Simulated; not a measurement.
# C₂H₅FGe: single points with varied inputs, part 2 of 2

Gaussian basis; the settings change from run to run. The steps go on from the part before.

## Step 7: B2PLYP/def2-TZVP

Input file in.yaml:

```yaml
crystal:
  periodic: [false, false, false]
  atoms:
    - {symbol: C, position_ang: [-0.476656, 0.751475, -0.289448]}
    - {symbol: C, position_ang: [0.121224, -0.209708, 0.727225]}
    - {symbol: Ge, position_ang: [1.491887, -1.500762, 0.080657]}
    - {symbol: F, position_ang: [0.954187, -1.547994, -1.602365]}
    - {symbol: H, position_ang: [-0.868504, 0.215658, -1.155193]}
    - {symbol: H, position_ang: [-1.290395, 1.341238, 0.141784]}
    - {symbol: H, position_ang: [0.272693, 1.454917, -0.661025]}
    - {symbol: H, position_ang: [-0.658834, -0.866294, 1.147843]}
    - {symbol: H, position_ang: [0.542897, 0.315170, 1.593222]}
basis:
  gaussian: {orbitals: def2-TZVP}
hamiltonian: {xc: {name: B2PLYP}}
```

On the command line:

```bash
$ dft run in.yaml --threads 4 --pin off --events-out ev --progress --plain --max-ram 10444MiB
```

Log, shortened:

```text
Functional definition: B2PLYP
  name "B2PLYP"
  cite "Grimme, J. Chem. Phys. 124, 034108 (2006) doi:10.1063/1.2148954"
  cite "Becke, Phys. Rev. A 38, 3098 (1988) doi:10.1103/PhysRevA.38.3098"
  cite "Lee, Yang & Parr, Phys. Rev. B 37, 785 (1988) doi:10.1103/PhysRevB.37.785"
[...]
1176 factors; integrals over basis functions are off by at most 9.3e-4 eV
[...]
mean field -61372.38707825 eV, -2255.3936254276 hartree, gradient 6.8e-6 eV, S^2 0.000000; 0 other end points of the search recorded, 0 dependent functions left out
12 core orbitals not correlated: weight in the atoms' cores, before any rotation towards them, 1.000 or more for the frozen orbitals, at most 0.000 for the correlated occupied ones
reference -61372.38723234 eV, -2255.3936310903 hartree; 17, 17 occupied and 142, 142 virtual orbitals, 1176 factors
second order -27.04909788 eV of doubles, -0.00000000 eV of singles
Total energy: -61379.69048877 eV, -2255.6620208137 hartree
```

Run time: 2.9 s. Hardware: 4 threads of Arm Neoverse V2, shared host; peak memory 0.4 GiB.

## Step 8: rPW86-PBE/aug-cc-pVDZ

Options: atoms shaken by 0.08 Å.

Input file in.yaml:

```yaml
crystal:
  periodic: [false, false, false]
  atoms:
    - {symbol: C, position_ang: [-0.494212, 0.697626, -0.367963]}
    - {symbol: C, position_ang: [0.045294, -0.188667, 0.746024]}
    - {symbol: Ge, position_ang: [1.550809, -1.396885, 0.134743]}
    - {symbol: F, position_ang: [0.882618, -1.548387, -1.715470]}
    - {symbol: H, position_ang: [-0.834021, 0.175215, -1.231422]}
    - {symbol: H, position_ang: [-1.291449, 1.448584, 0.140946]}
    - {symbol: H, position_ang: [0.254908, 1.426461, -0.743018]}
    - {symbol: H, position_ang: [-0.742836, -0.962623, 1.245805]}
    - {symbol: H, position_ang: [0.609628, 0.288526, 1.544592]}
basis:
  gaussian: {orbitals: aug-cc-pVDZ}
hamiltonian: {xc: {name: rPW86-PBE}}
output: {forces: true}
```

Same command.

Log, shortened:

```text
Functional definition: rPW86-PBE
  name "rPW86-PBE"
  cite "Murray, Lee & Langreth, J. Chem. Theory Comput. 5, 2754 (2009) doi:10.1021/ct900365q"
  cite "Perdew, Burke & Ernzerhof, Phys. Rev. Lett. 77, 3865 (1996) doi:10.1103/PhysRevLett.77.3865"
  parent pbe
[...]
1413 factors; their error is unknown
[...]
mean field -61421.88097972 eV, -2257.2124927583 hartree, gradient 1.8e-5 eV, S^2 0.000000; 0 other end points of the search recorded, 0 dependent functions left out
[...]
reference -61421.88114586 eV, -2257.2124988640 hartree; 29, 29 occupied and 121, 121 virtual orbitals, 1413 factors
Total energy: -61421.88114586 eV, -2257.2124988640 hartree
Atom 0 at    -0.494212     0.697626    -0.367963 Å, force    -0.948048     2.964855     2.421337 eV/Å
Atom 1 at     0.045294    -0.188667     0.746024 Å, force    -0.599484    -2.488012     0.093552 eV/Å
Atom 2 at     1.550809    -1.396885     0.134743 Å, force    -0.669019    -0.404271    -1.906379 eV/Å
Atom 3 at     0.882618    -1.548387    -1.715470 Å, force     0.710055     0.049662     1.614975 eV/Å
Atom 4 at    -0.834021     0.175215    -1.231422 Å, force    -0.806535    -0.675406    -0.724990 eV/Å
Atom 5 at    -1.291449     1.448584     0.140946 Å, force     1.027225    -1.588877    -1.395466 eV/Å
Atom 6 at     0.254908     1.426461    -0.743018 Å, force     0.219730    -0.288795     0.153807 eV/Å
Atom 7 at    -0.742836    -0.962623     1.245805 Å, force     1.349073     1.697504    -0.921018 eV/Å
Atom 8 at     0.609628     0.288526     1.544592 Å, force    -0.282997     0.733339     0.664182 eV/Å
Dipole moment:     0.081123     0.168177     0.600960 e Å
```

It took 4.6 s on 4 threads of Arm Neoverse V2, shared host; peak memory 0.4 GiB.

Largest force 3.944 eV/Å, dipole 3.02 D.

## Step 9: revPBE0/def2-TZVP

This run has charge +1, multiplicity 2, restricted open-shell orbitals, atoms shaken by 0.15 Å, density fitting with cc-pVTZ-jkfit, a grid of angular degree 47.

Input file in.yaml:

```yaml
crystal:
  periodic: [false, false, false]
  atoms:
    - {symbol: C, position_ang: [-0.610612, 0.768993, -0.334677]}
    - {symbol: C, position_ang: [-0.094115, -0.050894, 0.821924]}
    - {symbol: Ge, position_ang: [1.371983, -1.651355, 0.152206]}
    - {symbol: F, position_ang: [0.854261, -1.624016, -1.344684]}
    - {symbol: H, position_ang: [-1.025044, 0.094810, -1.426207]}
    - {symbol: H, position_ang: [-1.295781, 1.405712, 0.556740]}
    - {symbol: H, position_ang: [0.257863, 1.619777, -0.755161]}
    - {symbol: H, position_ang: [-0.858691, -0.741888, 1.292384]}
    - {symbol: H, position_ang: [0.429646, 0.386707, 1.631126]}
basis:
  gaussian: {orbitals: def2-TZVP, fitting: {mean_field: cc-pVTZ-jkfit}, final_grid: {core_spheres: 20, valence_spheres: 16, degree: 47}}
total_charge: 1
magnetization: {spin_polarized: false, initial_magnetization: 1}
hamiltonian: {xc: {name: revPBE0}}
output: {forces: true}
```

Launched as before.

Log, shortened:

```text
Functional definition: revPBE0
  name "revPBE0"
  cite "Zhang & Yang, Phys. Rev. Lett. 80, 890 (1998) doi:10.1103/PhysRevLett.80.890"
  cite "Adamo & Barone, J. Chem. Phys. 110, 6158 (1999) doi:10.1063/1.478522"
  cite "Perdew, Burke & Ernzerhof, Phys. Rev. Lett. 77, 3865 (1996) doi:10.1103/PhysRevLett.77.3865"
[...]
594 factors; integrals over basis functions are off by at most 8.4e-1 eV
[...]
mean field -61376.12599382 eV, -2255.5310280405 hartree, gradient 4.9e-5 eV, S^2 0.750000; 1 other end points of the search recorded, 0 dependent functions left out
[...]
reference -61376.12602855 eV, -2255.5310293170 hartree; 29, 28 occupied and 142, 143 virtual orbitals, 594 factors
Total energy: -61376.12602855 eV, -2255.5310293170 hartree
Atom 0 at    -0.610612     0.768993    -0.334677 Å, force     1.484714     1.478462    -1.163315 eV/Å
Atom 1 at    -0.094115    -0.050894     0.821924 Å, force    -1.509294    -1.582662    -0.708499 eV/Å
Atom 2 at     1.371983    -1.651355     0.152206 Å, force     1.446483     0.279857     5.316448 eV/Å
Atom 3 at     0.854261    -1.624016    -1.344684 Å, force    -1.631012    -0.185733    -5.504027 eV/Å
Atom 4 at    -1.025044     0.094810    -1.426207 Å, force     0.614861     2.468857     4.068346 eV/Å
Atom 5 at    -1.295781     1.405712     0.556740 Å, force     0.794030    -1.225471    -3.180252 eV/Å
Atom 6 at     0.257863     1.619777    -0.755161 Å, force    -2.725854    -2.491672     1.314131 eV/Å
Atom 7 at    -0.858691    -0.741888     1.292384 Å, force     0.703099     0.304553    -0.739867 eV/Å
Atom 8 at     0.429646     0.386707     1.631126 Å, force     0.822974     0.953809     0.597036 eV/Å
Dipole moment:    -0.139177     0.299371     0.475821 e Å
```

Run time: 5.5 s. Hardware: 4 threads of Arm Neoverse V2, shared host; peak memory 0.5 GiB.

Largest force 5.744 eV/Å.

## Step 10: r2SCAN0/pcseg-2

Set apart from the defaults: coordinates scaled by 1.25, D3(BJ) with three-body dispersion.

Input file in.yaml:

```yaml
crystal:
  periodic: [false, false, false]
  atoms:
    - {symbol: C, position_ang: [-0.595820, 0.939344, -0.361810]}
    - {symbol: C, position_ang: [0.151530, -0.262135, 0.909031]}
    - {symbol: Ge, position_ang: [1.864859, -1.875953, 0.100821]}
    - {symbol: F, position_ang: [1.192734, -1.934993, -2.002956]}
    - {symbol: H, position_ang: [-1.085630, 0.269572, -1.443991]}
    - {symbol: H, position_ang: [-1.612994, 1.676547, 0.177230]}
    - {symbol: H, position_ang: [0.340866, 1.818647, -0.826281]}
    - {symbol: H, position_ang: [-0.823543, -1.082868, 1.434804]}
    - {symbol: H, position_ang: [0.678621, 0.393963, 1.991528]}
basis:
  gaussian: {orbitals: pcseg-2}
hamiltonian: {xc: {name: r2SCAN0}, dispersion: d3bjatm}
```

Same command.

Log, shortened:

```text
Functional definition: r2SCAN0
  name "r2SCAN0"
  cite "Bursch, Neugebauer, Ehlert & Grimme, J. Chem. Phys. 156, 134105 (2022) doi:10.1063/5.0086040"
  cite "Furness, Kaplan, Ning, Perdew & Sun, J. Phys. Chem. Lett. 11, 8208 (2020) doi:10.1021/acs.jpclett.0c02405"
  cite "Furness, Kaplan, Ning, Perdew & Sun, J. Phys. Chem. Lett. 11, 9248 (2020) doi:10.1021/acs.jpclett.0c03077"
  parent r2scan
[...]
1130 factors; their error is unknown
[...]
mean field -61382.22888128 eV, -2255.7553050179 hartree, gradient 3.6e-5 eV, S^2 0.000000; 0 other end points of the search recorded, 0 dependent functions left out
reference -61382.22889516 eV, -2255.7553055279 hartree; 29, 29 occupied and 174, 174 virtual orbitals, 1130 factors
Total energy: -61382.28773584 eV, -2255.7574678832 hartree
```

Wall time 3.2 s (4 threads of Arm Neoverse V2, shared host); peak memory 0.47 GiB.

## Step 11: All runs side by side

```csv
level,charge,multiplicity,geometry,functions,energy (eV),time
PBEsol/ANO-RCC-VTZP,0,1,relaxed,203,-61917.016,3.1 s
B97/aug-cc-pVDZ,0,1,relaxed,150,-61386.675,5.5 s
r2SCAN50/STO-3G,0,1,relaxed,38,-60675.382,2.4 s
wB97X-V/def2-SVP,0,1,relaxed,99,-61373.592,3.8 s
B3LYP/x2c-TZVPPall,0,1,scaled,211,-61990.111,3.2 s
B2PLYP/def2-TZVP,0,1,relaxed,171,-61379.690,2.9 s
rPW86-PBE/aug-cc-pVDZ,0,1,shaken,150,-61421.881,4.6 s
revPBE0/def2-TZVP,1,2,shaken,171,-61376.126,5.5 s
r2SCAN0/pcseg-2,0,1,scaled,203,-61382.288,3.2 s
```

## Step 12: Summary of results

The summary covers parts 1 to 2.

```
                                         quantity                   value
                                             runs                       9
                                         quickest  r2SCAN50/STO-3G, 2.4 s
                                          slowest  B97/aug-cc-pVDZ, 5.5 s
spread of total energies, same state and geometry               1241.6 eV
                  dipole, same state and geometry          0.48 to 2.16 D
```

What this shows: Run time spans a factor of 2, from r2SCAN50/STO-3G to B97/aug-cc-pVDZ. The jobs differ in tasks and options as well as level. Total energies at one charge and spin differ by 1242 eV between levels, so only differences within one level mean anything. Some of these runs are scalar-relativistic and others not, which shifts the totals of all-electron atoms past neon by eV; core potentials, where a basis has them, take the core out of the total altogether. At the PBE0-D4/def2-TZVP geometry and in the same state, runs without warnings or point charges leave forces up to 3.18 eV/Å (r2SCAN50/STO-3G), against 6.2 eV/Å where the atoms were moved. At that geometry and state the dipole changes by 348 % between the lowest and highest value.
